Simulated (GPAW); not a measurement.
Ti3As:

```
As Ti
1.0
     5.02177    0.00000    0.00000
     0.00000    5.02177    0.00000
     0.00000    0.00000    5.02177
As Ti
2 6
Direct
  0.00000 0.00000 0.00000
  0.50000 0.50000 0.50000
  0.00000 0.50000 0.75000
  0.00000 0.50000 0.25000
  0.75000 0.00000 0.50000
  0.25000 0.00000 0.50000
  0.50000 0.75000 0.00000
  0.50000 0.25000 0.00000
```

The cell comes from a database or a generator and needn't be the stable form of this composition.

* Program: GPAW 26.7.0
* Task: relaxation of cell and atoms
* Functional: PBEsol
* Dispersion: D3(BJ)+ATM
* Potentials or basis: PAW data sets generated in the run's folder for this functional
* Cutoff: 600 eV
* Basis: pw
* k mesh: 4 × 4 × 4
* Occupations: fermi-dirac, width 0.05 eV
* Spin: no spin polarisation

At the start: pressure -10.1 GPa; volume 15.83 Å³/atom.

Where does the relaxation end?

Over 4 steps the energy falls by 34.0 meV/atom and the volume is 14.65 Å³/atom (-7.4 %); space group Pm-3n (No. 223, to 0.05 Å).

The path:
| step | energy change (eV) | largest force (eV/Å) | pressure (GPa) | volume (Å³) |
| --- | --- | --- | --- | --- |
| 1 | 0.0000 | 0.0000 | -10.09 | 126.64 |
| 2 | -0.0383 | 0.0000 | -9.49 | 125.97 |
| 3 | -0.2702 | 0.0000 | 0.42 | 116.86 |
| 4 | -0.2721 | 0.0000 | -0.03 | 117.21 |

Final structure:
```xyz
8
Lattice="4.8938 0.0000 0.0000 0.0000 4.8938 0.0000 0.0000 0.0000 4.8938" Properties=species:S:1:pos:R:3 pbc="T T T"
As    0.0000    0.0000    0.0000
As    2.4469    2.4469    2.4469
Ti    0.0000    2.4469    3.6704
Ti    0.0000    2.4469    1.2235
Ti    3.6704    0.0000    2.4469
Ti    1.2235    0.0000    2.4469
Ti    2.4469    3.6704    0.0000
Ti    2.4469    1.2235    0.0000
```

Caveat: the real-space grid changes only in steps as the cell moves; pairwise dispersion overbinds metals, which lowers pressure and volume.

Time and hardware: the GPAW run behind this (8 atoms in its input) took 4.9 min (wall time) on one thread of Arm Neoverse V1. The host was shared, so the time is rough.
